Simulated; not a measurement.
# Cu(NH3)(vinyl) (C2H6CuN): one molecule under many settings

How do the results and run time of Cu(NH3)(vinyl) (C2H6CuN) respond when the settings are drawn wide?

Program: an electronic-structure code, Gaussian basis. Level of theory: the settings change from run to run. These are calculated values, not measurements.

**1. The molecule**

The geometry comes from an earlier relaxation with PBE-D4/def2-SVP; it is a stationary point, not always the lowest conformer.

10 atoms, charge 0, spin multiplicity 1.

Atoms are counted from 1 here; the program's logs count them from 0.

Bond lengths: Cu1–N2 1.974 Å, Cu1–C6 1.871 Å, N2–H3 1.031 Å, N2–H4 1.031 Å, N2–H5 1.031 Å, C6–C7 1.353 Å, C6–H8 1.113 Å, C7–H9 1.106 Å, C7–H10 1.109 Å. Angles: N2–Cu1–C6 179.6°, Cu1–N2–H3 112.1°, Cu1–N2–H4 112.2°, Cu1–N2–H5 112.3°, H3–N2–H4 106.6°, H3–N2–H5 106.6°, H4–N2–H5 106.6°, Cu1–C6–C7 126.7°, Cu1–C6–H8 118.5°, C7–C6–H8 114.8°, C6–C7–H9 122.7°, C6–C7–H10 122.6°, H9–C7–H10 114.7°.

**2. PBE/def2-mTZVPP**

Set apart from the defaults: atoms shaken by 0.15 Å.

The input, in.yaml:

```yaml
crystal:
  periodic: [false, false, false]
  atoms:
    - {symbol: Cu, position_ang: [-0.006820, -0.332476, 0.340654]}
    - {symbol: N, position_ang: [-0.249677, -0.251391, 2.244251]}
    - {symbol: H, position_ang: [-0.315182, -1.520560, 3.158023]}
    - {symbol: H, position_ang: [-0.752472, 0.409042, 2.810175]}
    - {symbol: H, position_ang: [0.698562, -0.215094, 2.855889]}
    - {symbol: C, position_ang: [-0.011761, -0.243832, -1.294572]}
    - {symbol: C, position_ang: [0.276902, 0.545169, -2.248699]}
    - {symbol: H, position_ang: [-0.309834, -1.263784, -1.703771]}
    - {symbol: H, position_ang: [0.433700, 1.998884, -1.794869]}
    - {symbol: H, position_ang: [-0.090730, 0.406152, -3.395839]}
basis:
  gaussian: {orbitals: def2-mTZVPP}
hamiltonian: {xc: {name: PBE}}
scf: {omitted_lower_state_checks: [starts]}
output: {forces: true}
```

On the command line:

```
$ dft run in.yaml --threads 4 --pin off --events-out ev --progress --plain --max-ram 3916MiB
```

What it wrote, cut to the lines that bear on the results:

```text
Functional definition: PBE
  name "PBE"
  cite "Perdew, Burke & Ernzerhof, Phys. Rev. Lett. 77, 3865 (1996) doi:10.1103/PhysRevLett.77.3865"
  parent pbe
[...]
1249 factors; their error is unknown
[...]
mean field -48287.34560365 eV, -1774.5272205957 hartree, gradient 5.2e-5 eV, S^2 0.000000; 0 other end points of the search recorded, 0 dependent functions left out
[...]
reference -48287.34565372 eV, -1774.5272224359 hartree; 27, 27 occupied and 98, 98 virtual orbitals, 1249 factors
Total energy: -48287.34565372 eV, -1774.5272224359 hartree
Atom 0 at    -0.006820    -0.332476     0.340654 Å, force    -0.383212    -0.334941     6.142952 eV/Å
Atom 1 at    -0.249677    -0.251391     2.244251 Å, force     3.625846    -3.687517     4.185680 eV/Å
Atom 2 at    -0.315182    -1.520560     3.158023 Å, force    -0.583682     2.836779    -2.376559 eV/Å
Atom 3 at    -0.752472     0.409042     2.810175 Å, force    -1.207798     0.506157     0.312240 eV/Å
Atom 4 at     0.698562    -0.215094     2.855889 Å, force    -1.588250     0.402587    -2.118517 eV/Å
Atom 5 at    -0.011761    -0.243832    -1.294572 Å, force    -0.583542    -3.608461    -3.229740 eV/Å
Atom 6 at     0.276902     0.545169    -2.248699 Å, force    -0.538248     6.848075    -3.804652 eV/Å
Atom 7 at    -0.309834    -1.263784    -1.703771 Å, force     0.067040     0.385629     0.236044 eV/Å
Atom 8 at     0.433700     1.998884    -1.794869 Å, force    -0.103781    -3.848594    -1.769059 eV/Å
Atom 9 at    -0.090730     0.406152    -3.395839 Å, force     1.295627     0.500285     2.421611 eV/Å
Dipole moment:    -0.109852    -0.215703     1.154299 e Å
Checks for a lower state left out: starts
```

It took 1.4 s on 4 threads of Arm Neoverse V1, shared host.

Largest force 7.852 eV/Å, dipole 5.66 D.

**3. PBE0/def2-SVP**

Options: coordinates scaled by 0.96, density fitting with def2-universal-jkfit, a point charge of 0.50 e beside it, D3(BJ) dispersion, relativity set to scalar.

The input, in.yaml:

```yaml
crystal:
  periodic: [false, false, false]
  atoms:
    - {symbol: Cu, position_ang: [-0.078768, -0.293038, 0.380803]}
    - {symbol: N, position_ang: [-0.083459, -0.304059, 2.275667]}
    - {symbol: H, position_ang: [-0.360369, -1.180956, 2.642794]}
    - {symbol: H, position_ang: [-0.703732, 0.369215, 2.652956]}
    - {symbol: H, position_ang: [0.810422, -0.108492, 2.653964]}
    - {symbol: C, position_ang: [-0.079738, -0.294882, -1.415146]}
    - {symbol: C, position_ang: [0.194820, 0.709186, -2.192796]}
    - {symbol: H, position_ang: [-0.328777, -1.200394, -1.923834]}
    - {symbol: H, position_ang: [0.456753, 1.667843, -1.819783]}
    - {symbol: H, position_ang: [0.172838, 0.635577, -3.254615]}
basis:
  gaussian: {orbitals: def2-SVP, fitting: {mean_field: def2-universal-jkfit}, point_charges: [{charge: 0.50, position_ang: [4.523, 0.483, 0.313]}]}
hamiltonian: {xc: {name: PBE0}, dispersion: d3bj, pseudopotentials: {relativity: scalar}}
scf: {omitted_lower_state_checks: [starts]}
output: {forces: true}
```

Same command.

What it wrote, cut to the lines that bear on the results:

```text
Functional definition: PBE0
  name "PBE0"
  cite "Adamo & Barone, J. Chem. Phys. 110, 6158 (1999) doi:10.1063/1.478522"
  cite "Perdew, Burke & Ernzerhof, Phys. Rev. Lett. 77, 3865 (1996) doi:10.1103/PhysRevLett.77.3865"
  parent pbe
[...]
599 factors; integrals over basis functions are off by at most 2.2e-1 eV
[...]
mean field -48595.50961812 eV, -1785.8520392466 hartree, gradient 2.4e-5 eV, S^2 0.000000; 0 other end points of the search recorded, 0 dependent functions left out
[...]
reference -48595.50965986 eV, -1785.8520407803 hartree; 27, 27 occupied and 76, 76 virtual orbitals, 599 factors
Total energy: -48595.66082790 eV, -1785.8575961032 hartree
Relativity: scalar
Atom 0 at    -0.078768    -0.293038     0.380803 Å, force    -0.026831    -0.015611     0.578228 eV/Å
Atom 1 at    -0.083459    -0.304059     2.275667 Å, force     0.048461     0.016724    -0.815207 eV/Å
Atom 2 at    -0.360369    -1.180956     2.642794 Å, force    -0.461119    -1.418603     0.527101 eV/Å
Atom 3 at    -0.703732     0.369215     2.652956 Å, force    -1.014816     1.089503     0.542692 eV/Å
Atom 4 at     0.810422    -0.108492     2.653964 Å, force     1.357040     0.302057     0.592800 eV/Å
Atom 5 at    -0.079738    -0.294882    -1.415146 Å, force    -0.203394    -1.277259     1.159274 eV/Å
Atom 6 at     0.194820     0.709186    -2.192796 Å, force     0.386025     1.168463    -0.950881 eV/Å
Atom 7 at    -0.328777    -1.200394    -1.923834 Å, force    -0.324885    -1.126767    -0.615988 eV/Å
Atom 8 at     0.456753     1.667843    -1.819783 Å, force     0.340712     1.317045     0.450156 eV/Å
Atom 9 at     0.172838     0.635577    -3.254615 Å, force    -0.055404    -0.048517    -1.375145 eV/Å
Dipole moment:    -0.122456    -0.102880     1.447338 e Å
Checks for a lower state left out: starts
```

Wall time 1.3 s (4 threads of Arm Neoverse V1, shared host).

Largest force 1.737 eV/Å, dipole 6.99 D.

**4. wB97/6-31G**

Options: charge +1, multiplicity 2, atoms shaken by 0.08 Å, a grid of angular degree 47.

The input, in.yaml:

```yaml
crystal:
  periodic: [false, false, false]
  atoms:
    - {symbol: Cu, position_ang: [-0.215021, -0.226836, 0.470565]}
    - {symbol: N, position_ang: [-0.025364, -0.306265, 2.505983]}
    - {symbol: H, position_ang: [-0.331895, -1.172336, 2.630595]}
    - {symbol: H, position_ang: [-0.834960, 0.395884, 2.650203]}
    - {symbol: H, position_ang: [0.920701, -0.000279, 2.824912]}
    - {symbol: C, position_ang: [0.036631, -0.334554, -1.347147]}
    - {symbol: C, position_ang: [0.236630, 0.711771, -2.407016]}
    - {symbol: H, position_ang: [-0.442460, -1.322089, -1.922017]}
    - {symbol: H, position_ang: [0.366733, 1.682451, -2.002377]}
    - {symbol: H, position_ang: [0.114571, 0.556801, -3.359487]}
basis:
  gaussian: {orbitals: 6-31G, final_grid: {core_spheres: 20, valence_spheres: 16, degree: 47}}
total_charge: 1
magnetization: {spin_polarized: true, initial_magnetization: 1}
hamiltonian: {xc: {name: wB97}}
scf: {omitted_lower_state_checks: [starts]}
```

The command is unchanged.

What it wrote, cut to the lines that bear on the results:

```text
Functional definition: wB97
  name "wB97"
  cite "Chai & Head-Gordon, J. Chem. Phys. 128, 084106 (2008) doi:10.1063/1.2834918"
  cite "Becke, J. Chem. Phys. 107, 8554 (1997) doi:10.1063/1.475007"
[...]
  # The coefficients of nought are those of the uniform gas.
[...]
      + integral(e_c_pw_opposite_spin*poly(b97_u_opposite, 1, cos1, cos2, cos3, cos4))
[...]
861 factors; integrals over basis functions are off by at most 2.7e-4 eV
301 factors; integrals over basis functions are off by at most 8.7e-4 eV
[...]
mean field -48286.89816064 eV, -1774.5107773683 hartree, gradient 2.3e-5 eV, S^2 0.802463; 0 other end points of the search recorded, 0 dependent functions left out
reference -48286.89814923 eV, -1774.5107769491 hartree; 27, 26 occupied and 41, 42 virtual orbitals, 861 factors
Total energy: -48286.89814923 eV, -1774.5107769491 hartree
Checks for a lower state left out: starts
```

Run time: 4.8 s. Hardware: 4 threads of Arm Neoverse V1, shared host.

⟨S²⟩ 0.802.

**5. revPBE/def2-mTZVPP**

Set apart from the defaults: D4 dispersion.

The input, in.yaml:

```yaml
crystal:
  periodic: [false, false, false]
  atoms:
    - {symbol: Cu, position_ang: [-0.082050, -0.305248, 0.396670]}
    - {symbol: N, position_ang: [-0.086937, -0.316728, 2.370487]}
    - {symbol: H, position_ang: [-0.375384, -1.230163, 2.752910]}
    - {symbol: H, position_ang: [-0.733054, 0.384599, 2.763496]}
    - {symbol: H, position_ang: [0.844190, -0.113012, 2.764546]}
    - {symbol: C, position_ang: [-0.083060, -0.307168, -1.474111]}
    - {symbol: C, position_ang: [0.202937, 0.738736, -2.284162]}
    - {symbol: H, position_ang: [-0.342476, -1.250410, -2.003994]}
    - {symbol: H, position_ang: [0.475784, 1.737336, -1.895608]}
    - {symbol: H, position_ang: [0.180040, 0.662059, -3.390224]}
basis:
  gaussian: {orbitals: def2-mTZVPP}
hamiltonian: {xc: {name: revPBE}, dispersion: d4}
scf: {omitted_lower_state_checks: [starts]}
```

Launched as before.

What it wrote:

```text
Functional definition: revPBE
  name "revPBE"
  cite "Zhang & Yang, Phys. Rev. Lett. 80, 890 (1998) doi:10.1103/PhysRevLett.80.890"
  cite "Perdew, Burke & Ernzerhof, Phys. Rev. Lett. 77, 3865 (1996) doi:10.1103/PhysRevLett.77.3865"
  parameter kappa = 1.245
  parameter beta = 0.06672455060314922
  exchange = pbe_x(kappa = kappa, mu = beta*pi^2/3)
  correlation = pbe_c(beta = beta)
these checks for a lower state are left out or cut short: starts
1249 factors; their error is unknown
mean field evaluation 1: about -48283.7782 eV, gradient 8.8e1 eV
mean field evaluation 2: about -48173.3822 eV, gradient 3.2e2 eV
mean field evaluation 4: about -48299.6557 eV, gradient 2.9e1 eV
mean field evaluation 8: about -48300.2790 eV, gradient 1.6e0 eV
mean field evaluation 16: about -48300.2367 eV, gradient 4.7e-5 eV
mean field -48300.23672886 eV, -1775.0009607094 hartree, gradient 6.0e-5 eV, S^2 0.000000; 0 other end points of the search recorded, 0 dependent functions left out
reference -48300.23679414 eV, -1775.0009631083 hartree; 27, 27 occupied and 98, 98 virtual orbitals, 1249 factors
Total energy: -48300.74178084 eV, -1775.0195210274 hartree
Checks for a lower state left out: starts
```

Wall time 1.4 s (4 threads of Arm Neoverse V1, shared host).

**6. All runs side by side**

| level | charge | multiplicity | geometry | functions | energy (eV) | time |
| --- | --- | --- | --- | --- | --- | --- |
| PBE/def2-mTZVPP | 0 | 1 | shaken | 125 | -48287.346 | 1.4 s |
| PBE0/def2-SVP | 0 | 1 | scaled, point charge | 103 | -48595.661 | 1.3 s |
| wB97/6-31G | 1 | 2 | shaken | 68 | -48286.898 | 4.8 s |
| revPBE/def2-mTZVPP | 0 | 1 | relaxed | 125 | -48300.742 | 1.4 s |

**7. What came out**

```
quantity                 value
    runs                     4
quickest  PBE0/def2-SVP, 1.3 s
 slowest     wB97/6-31G, 4.8 s
```

**Reading.** The runs differ in state or geometry as well as level, so their energies can't be set against each other. wB97/6-31G took 4 times as long as PBE0/def2-SVP. The jobs differ in tasks and options as well as level.
